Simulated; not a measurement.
# Yb3InC (Pm-3m): reference runs

How does Yb3InC come out in PBE? The cell is run as given and disturbed.

Everything below comes from runs of the program. Logs are shortened: lines on timing, memory, paths and dates and some standing lists are left out, and cuts for length are marked.

**1. Starting point**

The structure is cubic, space group Pm-3m (No. 221). Conventional cell: a = 5.063 Å, b = 5.063 Å, c = 5.063 Å, α = 90.00°, β = 90.00°, γ = 90.00°. Yb (site symmetry 4/mmm) has 2 C at 2.53 Å as nearest neighbours. Around In (site symmetry m-3m) lie 12 Yb at 3.58 Å. Around C (site symmetry m-3m) lie 6 Yb at 2.53 Å.

The cell comes from a database or a generator and needn't be the stable form of this composition.

**2. Single point, PBE, collinear spin, ferromagnetic start**

Input file input.yaml:

```yaml
crystal:
  lattice:
    - [5.063247, 0.0, 0.0]
    - [0.0, 5.063247, 0.0]
    - [0.0, 0.0, 5.063247]
  atoms:
    - { symbol: Yb, position: [0.0, 0.5, 0.5], spin: 1.0 }
    - { symbol: Yb, position: [0.5, 0.5, 0.0], spin: 1.0 }
    - { symbol: Yb, position: [0.5, 0.0, 0.5], spin: 1.0 }
    - { symbol: In, position: [0.0, 0.0, 0.0] }
    - { symbol: C, position: [0.5, 0.5, 0.5] }
hamiltonian:
  xc: pbe
  pseudopotentials: { kind: paw }
magnetization:
  spin_polarized: true
kpoints:
  mp_grid: { grid: [5, 5, 5] }
scf:
  occupations: { method: fermi_dirac, width: 0.05 }
output:
  forces: true
  stress: true
  eigenvalues: true
```

Potentials or basis: built-in PAW.

Run with:

```sh
> dft run input.yaml --threads 2 --pin off --max-ram 5120MiB --backend cpu --events-out ev --progress --plain --runs-dir out
```

The log of the run:

```text
Warning: where an SCF of this run starts from atoms to list the orders of its open shells, Yb (sites 0, 1, 2, from 0) starts with 0.44 μB on its 4f shell and 0.44 μB on its 5d shell, in the place of the 1.00 μB that the deck gives it: its open shells can hold no more by Hund's first rule. To start from spheres of the given moment, type scf.initial_density.shell_occupations: []
Warning: RAYON_NUM_THREADS=2 ignored (pool sized by the plan → 2); use --threads N
Engine: dft, aarch64-unknown-linux-gnu
Pseudopotentials: kind: paw
Pseudopotential: Yb, paw, valence charge 24, recommended cutoff 420 eV (normal), Yb.paw
Pseudopotential: In, paw, valence charge 13, recommended cutoff 420 eV (normal), In.paw
Pseudopotential: C, paw, valence charge 4, recommended cutoff 420 eV (normal), C.paw
Functional definition: PBE
  parameter kappa = 0.804
  parameter beta = 0.06672455060314922
  exchange = pbe_x(kappa = kappa, mu = beta*pi^2/3)
  correlation = pbe_c(beta = beta)
Crystal: 5 atoms, lattice volume = 129.804 Å³
Basis set: ecut = 420 eV, 2517 PW (Γ), exchange–correlation on 72×72×72 points (8 copies of the dense FFT grid, shifted against one another)
Bands: 56, of which v1, the nominal top of the filled ones, is band 45 counted from 1 (44 counted from 0)
Symmetry: 48 space group operations
Space group: Pm-3m (ITA 221), of the structure as read, at distance tolerance 5.1e-5 Å
Magnetic group: BNS 221.92 (UNI 1594), of the structure as read, at distance tolerance 5.1e-5 Å
k-points: 10 of 125
Non-local potential: Yb, projectors of the file, l = 0: 3, l = 1: 2, l = 2: 2, l = 3: 3
Non-local potential: In, projectors of the file, l = 0: 2, l = 1: 2, l = 2: 2, l = 3: 2
Non-local potential: C, projectors of the file, l = 0: 2, l = 1: 2, l = 2: 1
PAW form: soft (Blöchl's): semilocal exchange-correlation on the pseudo side does not see the compensation charge
PAW one-centre angular grid: Yb, 590 points (default); XC on 64 Gauss nodes
PAW one-centre angular grid: In, 590 points (default); XC on 64 Gauss nodes
PAW one-centre angular grid: C, 110 points (default); XC on 64 Gauss nodes
Initial density: superposition of atomic densities (chi_scale 0.1, normalization cell, long waves kept (reshape's long-wave potential 0.07 eV rms))
Starting moments: Σ|m| = 3 μB on 3 of 5 sites
Initial wavefunctions: pseudopotential atomic-orbital guess
Functional: x = pbe(κ = 0.804, μ = 0.2195149727645171), c = pbe(β = 0.06672455060314922)
SCF iter   1: F=—  HF=-47237.667029 eV  |F-HF|=—  |Δ(HF+E_count)|=         —  Δρ=4.28e-2 (↑4.28e-2 ↓3.60e-2)  dr2=1.55e1  dr2_m=8.59e-2  M=1.514 μB ∫|m|=1.515 μB  β_m=0.30  ethr=3.10e-3  ⟨swp⟩=6.7  Hψ=4110  notcnv=0  defer=8
Mixer restart at iter 1: flushing history
preconditioner: auto → Kerker (q_TF=auto, 2.562 Å⁻¹)  [metal: Δε(μ)=0.055 eV  Ē_g=10.930 eV  σ=0.050 eV  W_gap=0.26  n_scr=32 (ndim 8)  ℏωp=29.7 eV  f_vac=0.000  D(μ)=16.75/eV (n_scr^D=250)]
spin=Collinear: Kerker preconditioning applied to the charge; magnetization (m = ρ↑ − ρ↓) channel mixes plain (no charge-response kernel on spin).
SCF iter   2: F=—  HF=-47235.717874 eV  |F-HF|=—  |Δ(HF+E_count)|=    1.95e0  Δρ=2.44e-2 (↑2.44e-2 ↓1.78e-2)  dr2=4.88e0  dr2_m=9.77e-2  M=1.372 μB ∫|m|=1.372 μB  β_m=0.43  ethr=3.10e-3  ⟨swp⟩=3.3  Hψ=2128  notcnv=0  defer=80
SCF iter   3: F=—  HF=-47234.909663 eV  |F-HF|=—  |Δ(HF+E_count)|=   8.08e-1  Δρ=1.52e-2 (↑1.52e-2 ↓9.23e-3)  dr2=8.74e-1  dr2_m=2.85e-2  M=1.291 μB ∫|m|=1.291 μB  β_m=0.41  ethr=3.10e-3  ⟨swp⟩=3.2  Hψ=2108  notcnv=0  defer=81
SCF iter   4: F=—  HF=-47234.725892 eV  |F-HF|=—  |Δ(HF+E_count)|=   1.84e-1  Δρ=8.78e-3 (↑7.60e-3 ↓8.78e-3)  dr2=2.58e-1  dr2_m=2.66e-2  M=1.164 μB ∫|m|=1.164 μB  β_m=0.61  ethr=9.82e-4  ⟨swp⟩=3.0  Hψ=2207  notcnv=0  defer=80
SCF iter   5: F=—  HF=-47234.690855 eV  |F-HF|=—  |Δ(HF+E_count)|=   3.50e-2  Δρ=4.11e-3 (↑2.43e-3 ↓4.11e-3)  dr2=5.69e-2  dr2_m=6.28e-3  M=0.995 μB ∫|m|=0.995 μB  β_m=0.81  ethr=2.90e-4  ⟨swp⟩=3.4  Hψ=2307  notcnv=0  defer=76
SCF iter   6: F=—  HF=-47234.713104 eV  |F-HF|=—  |Δ(HF+E_count)|=   2.22e-2  Δρ=6.22e-3 (↑1.47e-3 ↓6.22e-3)  dr2=4.83e-2  dr2_m=1.45e-2  M=0.747 μB ∫|m|=0.747 μB  β_m=0.90  ethr=6.39e-5  ⟨swp⟩=2.1  Hψ=1986  notcnv=0  defer=76
SCF iter   7: F=—  HF=-47234.737336 eV  |F-HF|=—  |Δ(HF+E_count)|=   2.42e-2  Δρ=4.35e-3 (↑1.05e-3 ↓4.35e-3)  dr2=2.53e-2  dr2_m=7.61e-3  M=0.492 μB ∫|m|=0.492 μB  β_m=0.95  ethr=5.42e-5  ⟨swp⟩=2.1  Hψ=2173  notcnv=0  defer=76
SCF iter   8: F=—  HF=-47234.728544 eV  |F-HF|=—  |Δ(HF+E_count)|=   8.79e-3  Δρ=1.15e-3 (↑1.15e-3 ↓1.08e-3)  dr2=6.98e-4  dr2_m=1.41e-3  M=0.368 μB ∫|m|=0.368 μB  β_m=0.98  ethr=2.84e-5  ⟨swp⟩=2.9  Hψ=2359  notcnv=0  defer=76
SCF iter   9: F=—  HF=-47234.728276 eV  |F-HF|=—  |Δ(HF+E_count)|=   2.69e-4  Δρ=5.75e-4 (↑5.75e-4 ↓2.03e-4)  dr2=4.97e-4  dr2_m=1.22e-4  M=0.223 μB ∫|m|=0.223 μB  β_m=0.99  ethr=7.84e-7  ⟨swp⟩=2.9  Hψ=2539  notcnv=0  defer=76
SCF iter  10: F=—  HF=-47234.728748 eV  |F-HF|=—  |Δ(HF+E_count)|=   4.73e-4  Δρ=5.10e-4 (↑5.10e-4 ↓2.25e-4)  dr2=2.17e-4  dr2_m=1.52e-4  M=0.170 μB ∫|m|=0.170 μB  β_m=0.99  ethr=5.59e-7  ⟨swp⟩=2.0  Hψ=1963  notcnv=0  defer=76
SCF iter  11: F=—  HF=-47234.728977 eV  |F-HF|=—  |Δ(HF+E_count)|=   2.29e-4  Δρ=1.82e-4 (↑1.82e-4 ↓1.79e-4)  dr2=1.06e-4  dr2_m=3.09e-5  M=0.010 μB ∫|m|=0.010 μB  β_m=1.00  ethr=2.44e-7  ⟨swp⟩=2.6  Hψ=2317  notcnv=0  defer=76
SCF iter  12: F=—  HF=-47234.728865 eV  |F-HF|=—  |Δ(HF+E_count)|=   1.11e-4  Δρ=2.36e-4 (↑2.36e-4 ↓9.89e-5)  dr2=5.77e-5  dr2_m=2.40e-5  M=-0.101 μB ∫|m|=0.101 μB  β_m=0.95  ethr=1.19e-7  ⟨swp⟩=2.5  Hψ=2206  notcnv=0  defer=76
SCF iter  13: F=—  HF=-47234.729124 eV  |F-HF|=—  |Δ(HF+E_count)|=   2.58e-4  Δρ=9.32e-5 (↑9.32e-5 ↓5.97e-5)  dr2=3.72e-6  dr2_m=6.59e-6  M=-0.031 μB ∫|m|=0.031 μB  β_m=0.97  ethr=6.48e-8  ⟨swp⟩=2.5  Hψ=2265  notcnv=0  defer=76
SCF iter  14: F=—  HF=-47234.729132 eV  |F-HF|=—  |Δ(HF+E_count)|=   8.46e-6  Δρ=1.40e-5 (↑1.40e-5 ↓6.48e-6)  dr2=5.90e-7  dr2_m=2.71e-8  M=0.001 μB ∫|m|=0.001 μB  β_m=0.99  ethr=4.18e-9  ⟨swp⟩=2.9  Hψ=2468  notcnv=0  defer=76
SCF iter  15: F=—  HF=-47234.729132 eV  |F-HF|=—  |Δ(HF+E_count)|=   3.21e-8  Δρ=8.37e-6 (↑8.37e-6 ↓5.96e-6)  dr2=7.70e-8  dr2_m=5.31e-8  M=0.003 μB ∫|m|=0.003 μB  β_m=0.99  ethr=6.63e-10  ⟨swp⟩=2.1  Hψ=2014  notcnv=0  defer=76
SCF iter  16: F=—  HF=-47234.729132 eV  |F-HF|=—  |Δ(HF+E_count)|=   2.31e-8  Δρ=6.18e-6 (↑6.18e-6 ↓3.69e-6)  dr2=1.21e-7  dr2_m=2.66e-9  M=0.001 μB ∫|m|=0.001 μB  β_m=1.00  ethr=8.65e-11  ⟨swp⟩=2.2  Hψ=2004  notcnv=0  defer=76
SCF iter  17: F=—  HF=-47234.729132 eV  |F-HF|=—  |Δ(HF+E_count)|=   7.47e-9  Δρ=1.98e-6 (↑1.98e-6 ↓1.34e-6)  dr2=1.30e-8  dr2_m=8.56e-10  M=-0.001 μB ∫|m|=0.001 μB  β_m=0.96  ethr=8.65e-11  ⟨swp⟩=2.0  Hψ=1847  notcnv=0  defer=76
iter 18 did not close the SCF: its close was put off for a magnetic moment that had not settled (scf_convergence_deferred on its scf_iter line)
SCF iter  18: F=-47234.729132 eV  HF=-47234.729132 eV  |F-HF|=1.67e-10  |Δ(HF+E_count)|=   7.18e-9  Δρ=3.41e-7 (↑3.26e-7 ↓3.41e-7)  dr2=2.35e-10  dr2_m=1.02e-10  M=-0.000 μB ∫|m|=0.000 μB  β_m=0.89  ethr=1.46e-11  ⟨swp⟩=11.9  Hψ=6457  notcnv=0
SCF iter  19: F=-47234.729132 eV  HF=-47234.729132 eV  |F-HF|=5.28e-9  |Δ(HF+E_count)|=  5.24e-10  Δρ=9.72e-7 (↑9.02e-7 ↓9.72e-7)  dr2=4.44e-9  dr2_m=1.76e-12  M=-0.000 μB ∫|m|=0.000 μB  ethr=1.00e-12  ⟨swp⟩=2.0  Hψ=3537  notcnv=0
SCF 1 converged in 19 iterations: F = -47234.729132 eV  dr2 = 4.44e-9
WARN: the starting moments were not kept: the SCF closed with an absolute magnetisation of 1.3e-5 μB, where they sum to 3 μB in size (3 sites). That is at most 0.1 of that sum. Measured as dr2_m measures the in/out step, that magnetisation stands 7.6e-11 eV from none, at or under the dr2_threshold of 1.0e-7 eV: it is no larger than a step whose dr2_m would equal this threshold. The system may hold no moment; this SCF shows only that its start led to no more than that. To try another start: raise the starting moments (crystal.atoms[].spin, magnetization.per_species, magnetization.initial_magnetization, or on a non-collinear deck that types none of these the spinor_matrix: blocks that start its atoms; where the total moment is fixed, keep their sum and leave initial_magnetization as it is; typed ones take the place of any that the run laid by itself, positive ones on a crystal's lanthanoids without a Hubbard term where scf.initial_density.shell_occupations: [] is typed) or, if the notice of its spin-set hold's release reads "site moments contracting" or "site moments show no strong build", lengthen the hold (scf.mixing.spin_hold: { on: { confirm: 4 } }). Each may lead to a state that holds a moment. A second SCF, from the converged charge density, with the starting moments and any scf.initial_density.shell_occupations laid on it anew, would have followed, and was not run: the deck does not ask for one (magnetization.retry_lost_moments is false, the default). To let it run, set magnetization.retry_lost_moments: true and run the deck again, where that key's refused combinations let it; where memory then withholds it, that run's warning says so.
SCF converged after 19 iterations
Magnetization: -0.0000 μB (44.5000 up, 44.5000 down)
Absolute magnetization: 0.0000 μB (∫|ρ↑−ρ↓|, with the PAW one-centre terms)
Spin contamination: 0.0000 ħ² per cell (⟨S²⟩ above its minimum at these occupations)
Per-site moments (μB) at R_I (Å): [(-3.2886398729075856e-6, 1.04429469375), (-3.288639873004671e-6, 1.04429469375), (-3.2886398727719896e-6, 1.04429469375), (-4.2891994706697974e-7, 1.4768557190155076), (-1.5913534345184587e-6, 1.04429469375)]
Free energy (F): -47234.729132 eV
Harris-Foulkes:  -47234.729132 eV  (|F-HF|=5.28e-9)
Internal energy: -47234.621101 eV  (E = F + TS)
E sigma→0 (E₀):  -47234.675116 eV
Entropy (-TS):   -0.108031 eV (-21.606 meV/atom)
Fermi energy:    10.921938 eV
--- Per-component energies (eV) ---
  E_band       = 43.759158
  E_kinetic    = 1399.297100
  E_local      = -19860.120300  (includes V_loc(G=0)·N_el)
  E_nonlocal   = 2009.615433
  E_hartree    = 8597.790783
  E_xc         = -757.886148
  E_vxc        = -774.813805  (∫ρ·V_xc dr)
  E_paw        = -26294.655831  (= ΣΔE_a)
  E_vpaw       = 74.187568  (= ΣTr[D̂ρ^β])
  E_aug_tail   = 0.000040  (compensation charges beyond the density's cutoff)
  E_ewald      = -12328.662179
  E_smearing   = -0.108031  (= −TS)
  E_closure    = 0.000000  (closes the sum)
  Σ components = -47234.729132   (vs F -47234.729132, Δ=0.00e0)
--- Forces (eV/Å), atoms counted from 1 ---
  atom   1  Yb     0.00000000     0.00000000    -0.00000000
  atom   2  Yb     0.00000000    -0.00000000    -0.00000000
  atom   3  Yb     0.00000000    -0.00000000    -0.00000000
  atom   4  In    -0.00000000     0.00000000    -0.00000000
  atom   5  C      0.00000000     0.00000000     0.00000000
  max |Σ_I F_I| component: 2.78e-28 eV/Å
--- Stress (GPa, compression-positive) ---
       -3.696382      -0.000000       0.000000
        0.000000      -3.696382       0.000000
        0.000000       0.000000      -3.696382
  P = ⅓ Tr σ = -3.6964 GPa (-36.964 kbar)
--- Band table (eV; the first three rows and the last of 20) ---
  k-point 0 ↑: bands = ["-40.4037", "-40.3772", "-40.3772", "-12.8477", "-12.8477", "-12.8477", "-12.7018", "-12.7018", "-12.7018", "-12.4820", "-12.4820", "-12.4820", "-2.9060", "-2.9060", "-2.9060", "-2.9006", "-2.9006", "1.5589", "5.1438", "9.9563", "9.9563", "9.9563", "10.4600", "10.4600", "10.4600", "10.4667", "10.4999", "10.4999", "10.4999", "10.5053", "10.5053", "10.5053", "10.5582", "10.5582", "10.5582", "10.5863", "10.5863", "10.6145", "10.6145", "10.6145", "10.9976", "10.9976", "10.9976", "11.0469", "11.0469", "12.1115", "12.1115", "12.1115", "12.9693", "12.9693", "12.9693", "13.7462", "15.5146", "15.5146", "15.5146", "17.0453"]
  k-point 1 ↑: bands = ["-40.4014", "-40.3794", "-40.3772", "-12.8315", "-12.8315", "-12.8257", "-12.7074", "-12.7074", "-12.7038", "-12.5136", "-12.4934", "-12.4934", "-2.9059", "-2.9046", "-2.9046", "-2.8990", "-2.8972", "1.7296", "5.3111", "9.3760", "9.9458", "9.9458", "10.0520", "10.4666", "10.4666", "10.4720", "10.5001", "10.5001", "10.5037", "10.5042", "10.5046", "10.5046", "10.5497", "10.5497", "10.5514", "10.5582", "10.5673", "10.5862", "10.5919", "10.6087", "10.6087", "10.9544", "10.9544", "11.2597", "11.4051", "11.5895", "11.5895", "12.2528", "12.4567", "13.7780", "13.7780", "14.9744", "15.1466", "15.7988", "15.7988", "16.7940"]
  k-point 2 ↑: bands = ["-40.3963", "-40.3846", "-40.3772", "-12.7970", "-12.7970", "-12.7761", "-12.7237", "-12.7237", "-12.7069", "-12.5787", "-12.5128", "-12.5128", "-2.9056", "-2.9023", "-2.9023", "-2.8965", "-2.8918", "2.0425", "5.6255", "8.5215", "9.2368", "9.9273", "9.9273", "10.4840", "10.4840", "10.4869", "10.4992", "10.4992", "10.5009", "10.5009", "10.5135", "10.5173", "10.5325", "10.5335", "10.5343", "10.5343", "10.5362", "10.5792", "10.5860", "10.5948", "10.5948", "10.7807", "10.9141", "10.9141", "11.1470", "11.1470", "12.2386", "12.5440", "13.3249", "14.5472", "14.5585", "14.8894", "14.8894", "15.0523", "16.2036", "16.2036"]
  k-point 9 ↓: bands = ["-40.3876", "-40.3851", "-40.3851", "-12.8931", "-12.8516", "-12.8516", "-12.8500", "-12.6137", "-12.6137", "-12.6086", "-12.4336", "-12.4336", "-2.9086", "-2.9086", "-2.9086", "-2.8871", "-2.8871", "2.9726", "6.2321", "8.1603", "8.2345", "8.2345", "10.1704", "10.2411", "10.2411", "10.4543", "10.4543", "10.4580", "10.4944", "10.4944", "10.5097", "10.5307", "10.5307", "10.5404", "10.5457", "10.5457", "10.5590", "10.5657", "10.5657", "10.5973", "10.5973", "10.5997", "10.6145", "10.7116", "10.7263", "10.7263", "13.1268", "13.1268", "13.1443", "14.0843", "14.0843", "14.4658", "15.7003", "16.0218", "16.0218", "16.8182"]
```

Wall time 12 s (2 threads of Arm Neoverse V2, shared host); peak memory 0.49 GiB.

Results:

| Property | Result |
| --- | --- |
| Free energy | -47234.7291 eV |
| Pressure | -3.7 GPa |
| Band gap on the k mesh | none (metal or under the smearing width) |
| Net moment | 0.00 μB per cell |
| Absolute moment | 0.00 μB per cell |

Levels at points of the mesh, in eV from the Fermi level:
Spin up:
```csv
k point,band 41,band 42,band 43,band 44,band 45,band 46,band 47,band 48
"(0.00, 0.00, 0.00)",0.08,0.08,0.08,0.12,0.12,1.19,1.19,1.19
```
Spin down:
| k point | band 40 | band 41 | band 42 | band 43 | band 44 | band 45 | band 46 | band 47 | band 48 | band 49 |
| --- | --- | --- | --- | --- | --- | --- | --- | --- | --- | --- |
| (0.00, 0.00, 0.00) | -0.31 | 0.08 | 0.08 | 0.08 | 0.12 | 0.12 | 1.19 | 1.19 | 1.19 | 2.05 |

Caveat: spin-orbit coupling is left out, which moves the levels of the heavy elements; without U or exact exchange the f levels are misplaced, which can close gaps and shift moments and volumes; the starting moments weren't kept. The state reached can hang on the start; a lower one may exist.

[end of part 1 of 2]
